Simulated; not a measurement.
# PbO: stress in a strained cell, part 2 of 2

Aim: deform PbO (zz strain of +1 %) and compute stress, forces and field gradients with LAPW, PAW and all-electron datasets made for the crystal.

DFT LDA; a database cell (COD). «Crystal datasets» are all-electron PAW datasets made for this crystal.

**5. All-electron PAW on datasets made for the crystal**

The input, input.yaml:

```yaml
crystal:
  lattice:
    - [3.9744, 0.0, 0.0]
    - [0.0, 3.9744, 0.0]
    - [0.0, 0.0, 5.07222]
  atoms:
    - { symbol: Pb, position: [0.0, 0.5, 0.2351] }
    - { symbol: Pb, position: [0.5, 0.0, 0.7649] }
    - { symbol: O, position: [0.0, 0.0, 0.0] }
    - { symbol: O, position: [0.5, 0.5, 0.0] }
kpoints:
  mp_grid: { grid: [7, 7, 6] }
scf:
  occupations: { method: fermi_dirac, width: 0.03 }
hamiltonian:
  xc: lda
  pseudopotentials: { kind: all_electron, datasets: crystal }
output:
  forces: true
  stress: true
  eigenvalues: true
  efg: { contact_densities: true }
```

Run with:

```
dft run input.yaml --threads 1 --pin off --max-ram 4096MiB --backend cpu --events-out ev --progress --plain --runs-dir out
```

What it wrote:

```text
hamiltonian.pseudopotentials.datasets: crystal makes datasets for this crystal and solves the spheres of its atoms anew in each pass: cutoff 320.0 eV, the density's 1280.0 eV; for an error of 0.50 meV an atom under PBE, 2.0 meV for the cell; an energy difference from a run of another recipe may be off by several times the error for the cell, under r2SCAN by more, where some 0.1 meV an atom stays at smaller errors; O in spheres of 1.027 Å, 6 of its electrons in bands; Pb in spheres of 1.286 Å, 14 of its electrons in bands, 8 on its site; only band paths and densities of states list, in semicore columns, the levels of the semicore shells that are solved separately: 5s of Pb, 5p of Pb
Pb: output.efg is read without spin–orbit coupling, which moves field gradients at and beside such atoms by some per cent and up to a factor of two; PAW files take it under magnetization.noncollinear and magnetization.spin_orbit
Engine: dft
Pseudopotentials: kind: all_electron
Pseudopotential: Pb, paw, valence charge 22, recommended cutoff 320 eV (normal), Koelling and Harmon's equation, gaussian nucleus
Pseudopotential: O, paw, valence charge 6, recommended cutoff 320 eV (normal), Koelling and Harmon's equation, gaussian nucleus
Functional definition: SPW92
  exchange = slater_x
  correlation = pw_c
Crystal: 4 atoms, lattice volume = 80.120 Å³
Basis set: ecut = 320 eV, 1027 PW (Γ)
Bands: 24, of which v1, the nominal top of the filled ones, is band 20 counted from 1 (19 counted from 0)
Symmetry: 16 space group operations
Space group: P4/nmm (ITA 129), of the structure as read, at distance tolerance 4.3e-5 Å
k-points: 40 of 294
Non-local potential: Pb, projectors of the file, l = 0: 1, l = 1: 1, l = 2: 2
Non-local potential: O, projectors of the file, l = 0: 1, l = 1: 2
PAW form: soft (Blöchl's): semilocal exchange-correlation on the pseudo side does not see the compensation charge
PAW one-centre angular grid: Pb, 590 points (default); XC on its mesh's 1787 points in the sphere
PAW one-centre angular grid: O, 110 points (default); XC on its mesh's 1953 points in the sphere
Initial density: superposition of atomic densities (neutral atoms: chi_scale 0, normalization atom)
Initial wavefunctions: pseudopotential atomic-orbital guess
Functional: x = slater, c = lda
iter 1 solved again at ethr=4.31e-2 eV; its pass at ethr=1.00e-1 eV (dr2=1.73e1 eV) is discarded
SCF iter   1: F=—  HF=-1139601.504828 eV  |F-HF|=—  |Δ(HF+E_count)|=         —  Δρ=1.31e-1  dr2=1.72e1  ethr=4.31e-2  ⟨swp⟩=2.0  Hψ=4383  notcnv=0
preconditioner: auto → Resta (q_TF=auto, 2.430 Å⁻¹)  ε∞=3.8  [insulator: Δε(μ)=3.207 eV  Ē_g=15.642 eV  σ=0.030 eV  W_gap=1.00  n_scr=18 (ndim 8)  ℏωp=26.2 eV  f_vac=0.000  D(μ)=0.00/eV (n_scr^D=0)  ε∞_Penn≈3.8]
iter 2 solved again at ethr=3.44e-3 eV; its pass at ethr=4.29e-2 eV (dr2=1.38e0 eV) is discarded
SCF iter   2: F=—  HF=-1139597.888364 eV  |F-HF|=—  |Δ(HF+E_count)|=    3.62e0  Δρ=6.01e-2  dr2=1.41e0  ethr=3.44e-3  ⟨swp⟩=2.4  Hψ=4298  notcnv=0  defer=7
SCF iter   3: F=—  HF=-1139597.463690 eV  |F-HF|=—  |Δ(HF+E_count)|=   4.25e-1  Δρ=1.88e-2  dr2=3.31e-1  ethr=3.44e-3  ⟨swp⟩=3.2  Hψ=2297  notcnv=0  defer=3
SCF iter   4: F=—  HF=-1139597.357910 eV  |F-HF|=—  |Δ(HF+E_count)|=   1.06e-1  Δρ=7.23e-3  dr2=2.93e-2  ethr=8.26e-4  ⟨swp⟩=3.2  Hψ=2213  notcnv=0  defer=4
SCF iter   5: F=—  HF=-1139597.355238 eV  |F-HF|=—  |Δ(HF+E_count)|=   2.67e-3  Δρ=1.65e-3  dr2=1.30e-3  ethr=7.32e-5  ⟨swp⟩=3.1  Hψ=2323  notcnv=0  defer=3
SCF iter   6: F=—  HF=-1139597.358188 eV  |F-HF|=—  |Δ(HF+E_count)|=   2.95e-3  Δρ=7.27e-4  dr2=5.99e-4  ethr=3.25e-6  ⟨swp⟩=3.5  Hψ=2476  notcnv=0  defer=2
SCF iter   7: F=—  HF=-1139597.358104 eV  |F-HF|=—  |Δ(HF+E_count)|=   8.36e-5  Δρ=2.28e-4  dr2=5.64e-5  ethr=1.50e-6  ⟨swp⟩=2.9  Hψ=1829  notcnv=0  defer=2
SCF iter   8: F=—  HF=-1139597.358099 eV  |F-HF|=—  |Δ(HF+E_count)|=   4.99e-6  Δρ=3.97e-5  dr2=1.83e-6  ethr=1.41e-7  ⟨swp⟩=3.0  Hψ=1960  notcnv=0
SCF iter   9: F=—  HF=-1139597.358099 eV  |F-HF|=—  |Δ(HF+E_count)|=   7.57e-8  Δρ=1.77e-5  dr2=3.38e-7  ethr=4.58e-9  ⟨swp⟩=3.1  Hψ=2075  notcnv=0
SCF iter  10: F=-1139597.358099 eV  HF=-1139597.358099 eV  |F-HF|=1.07e-8  |Δ(HF+E_count)|=   6.15e-8  Δρ=3.44e-6  dr2=1.48e-8  ethr=8.46e-10  ⟨swp⟩=3.0  Hψ=1864  notcnv=0
SCF 1 converged in 10 iterations: F = -1139597.358096 eV  dr2 = 1.48e-8
  Residual-converged pass: ⟨swp⟩=3.7  Hψ=2316  notcnv=0  max |occ|·‖R‖ = 6.6e-6 eV (tolerance 6.7e-6 eV)  dr2=1.33e-8  dr2_onsite=3.13e-9  max |Δocc| = 7.3e-16
SCF converged after 10 iterations
Free energy (F): -1139597.358096 eV
Harris-Foulkes:  -1139597.358096 eV  (|F-HF|=1.07e-8)
Internal energy: -1139597.358096 eV  (E = F + TS)
E sigma→0 (E₀):  -1139597.358096 eV
Past the cutoff: the bands carry plane waves up to 1.75 times it, of which those up to 1.5 times it add -0.000233 eV an atom, each by itself; the spheres take 0.000451 eV an atom off the energy for waves past 1.75 times it
By the cutoff:   a pressure is off by up to 0.009 GPa (1.2 times the spheres' own share and the shells' term, over an atom's volume, and 0.004 GPa: a bound that held against runs at twice the plane waves)
Past the cutoffs: a stress includes 0.0027 GPa for waves and charges beyond them, in addition to the slope of what the spheres take
In the spheres:  the bands' charges fall short by 2.6e-7 e at most (sound up to 1e-3), those of shells solved beside the bands by 1.1e-7 e (sound up to 5e-4)
Fermi energy:    12.324042 eV
--- Per-component energies (eV) ---
  The terms above E_closure are by the made datasets' own strengths, without shells solved beside the bands.
--- Forces (eV/Å), atoms counted from 1 ---
  atom   1  Pb     0.00000000     0.00000000    -0.33766513
  atom   2  Pb    -0.00000000     0.00000000     0.33766513
  atom   3  O     -0.00000000     0.00000000    -0.00000000
  atom   4  O     -0.00000000     0.00000000     0.00000000
  max |Σ_I F_I| component: 4.16e-17 eV/Å
--- Stress (GPa, compression-positive) ---
       -2.551872       0.000000      -0.000000
        0.000000      -2.551872      -0.000000
       -0.000000      -0.000000      -2.418773
  P = ⅓ Tr σ = -2.5075 GPa (-25.075 kbar)
  It holds what live shells' own plane waves past their cutoff add
--- PAW observables at the nuclei: V_zz in 10²¹ V/m², potentials from the cell's mean, atoms counted from 1 ---
  atom   1  Pb V_zz =   -21.626183   η = 0.0000   by run symmetry: allowed
            electrostatic potential = -17472.620565 V   contact ρ = 16457243.563600 e/Å³
  atom   2  Pb V_zz =   -21.626183   η = 0.0000   by run symmetry: allowed
            electrostatic potential = -17472.620565 V   contact ρ = 16457243.563600 e/Å³
  atom   3  O  V_zz =    -0.038963   η = 0.0000   by run symmetry: allowed
            electrostatic potential = -624.290818 V   contact ρ = 2128.047113 e/Å³
  atom   4  O  V_zz =    -0.038963   η = 0.0000   by run symmetry: allowed
            electrostatic potential = -624.290818 V   contact ρ = 2128.047113 e/Å³
--- Band table (eV; the first three rows and the last of 40) ---
  k-point 0: bands = ["-6.5359", "-6.0111", "-4.2987", "-4.2987", "-4.2301", "-4.2263", "-4.1322", "-4.0665", "-4.0665", "-4.0563", "-4.0336", "-2.5794", "4.2911", "4.9517", "7.3184", "7.3184", "9.9075", "9.9604", "9.9604", "11.5884", "13.8872"]
  k-point 1: bands = ["-6.5298", "-6.0072", "-4.2883", "-4.2883", "-4.2378", "-4.2161", "-4.1269", "-4.0792", "-4.0792", "-4.0599", "-4.0389", "-2.5762", "3.6882", "5.7255", "7.3549", "7.3549", "9.8983", "9.9542", "9.9542", "11.4342", "13.6780"]
  k-point 2: bands = ["-6.5175", "-5.9993", "-4.2624", "-4.2624", "-4.2533", "-4.1931", "-4.1138", "-4.1093", "-4.1093", "-4.0693", "-4.0523", "-2.5700", "3.1305", "6.7068", "7.4304", "7.4304", "9.8802", "9.9401", "9.9401", "10.9664", "13.4730"]
  k-point 39: bands = ["-6.1855", "-6.1619", "-4.1865", "-4.1625", "-4.1329", "-4.1190", "-4.1075", "-4.1047", "-4.0796", "-4.0782", "-3.1867", "-3.0896", "3.3790", "3.5339", "7.4225", "7.7785", "9.4248", "9.6405", "10.3700", "10.5656", "15.0447"]
```

Wall time 14 s (1 thread of Arm Neoverse V1, shared host); peak memory 0.63 GiB.

This run gives: pressure -2.51 GPa; gap on the k mesh 1.46 eV; largest force 0.338 eV/Å; Vzz Pb1 -21.63 (η = 0.00), O3 -0.04 (η = 0.00) (10²¹ V/m²).

**6. Side by side**

Stress (GPa, compression positive):

```
          method     xx     yy     zz    yz    xz    xy
            LAPW  -2.55  -2.55  -2.42  0.00  0.00  0.00
             PAW  -2.60  -2.60  -2.45  0.00  0.00  0.00
crystal datasets  -2.55  -2.55  -2.42  0.00  0.00  0.00
```

Forces (eV/Å):

| atom | LAPW x | LAPW y | LAPW z | PAW x | PAW y | PAW z | crystal datasets x | crystal datasets y | crystal datasets z |
| --- | --- | --- | --- | --- | --- | --- | --- | --- | --- |
| Pb1 | 0.000 | 0.000 | -0.338 | 0.000 | 0.000 | -0.344 | 0.000 | 0.000 | -0.338 |
| Pb2 | 0.000 | 0.000 | 0.338 | 0.000 | 0.000 | 0.344 | 0.000 | 0.000 | 0.338 |
| O3 | 0.000 | 0.000 | 0.000 | 0.000 | 0.000 | 0.000 | 0.000 | 0.000 | 0.000 |
| O4 | 0.000 | 0.000 | 0.000 | 0.000 | 0.000 | 0.000 | 0.000 | 0.000 | 0.000 |

```
          method  pressure (GPa)  gap on the k mesh (eV)  largest force (eV/Å)  Vzz Pb1 (10²¹ V/m²)  Vzz O3 (10²¹ V/m²)  SCF cycles, by the record's count
            LAPW           -2.51                    1.46                 0.338                    –                   –                                 10
             PAW           -2.55                    1.46                 0.344               -22.03               -0.04                                  7
crystal datasets           -2.51                    1.46                 0.338               -21.63               -0.04                                 10
```

**7. What came out**

This closing draws on all 2 parts.

| quantity | value |
| --- | --- |
| pressure | LAPW -2.51, PAW -2.55, crystal datasets -2.51 GPa |
| largest shear or deviatoric stress (LAPW) | 0.09 GPa |

**Reading.** The largest part of the stress beyond the pressure is 0.09 GPa in size, in the zz component; the atoms are carried along and not relaxed. No run of the undeformed cell stands beside it, so pressure and stress hold what the given cell had before the change, as far as its symmetry allows. PAW: stress within 0.05 GPa of LAPW, forces within 6 meV/Å. Crystal datasets: stress within 0.01 GPa of LAPW, forces within 1 meV/Å. Spin-orbit coupling is left out, though the cell holds Pb; in elements this heavy it can shift bands and gaps by tenths of an eV.

These are semilocal Kohn-Sham gaps, which aren't the measured quantity. Such gaps usually fall short of the measured ones; spin-orbit coupling, left out here, narrows gaps with Pb, so the two errors partly cancel.
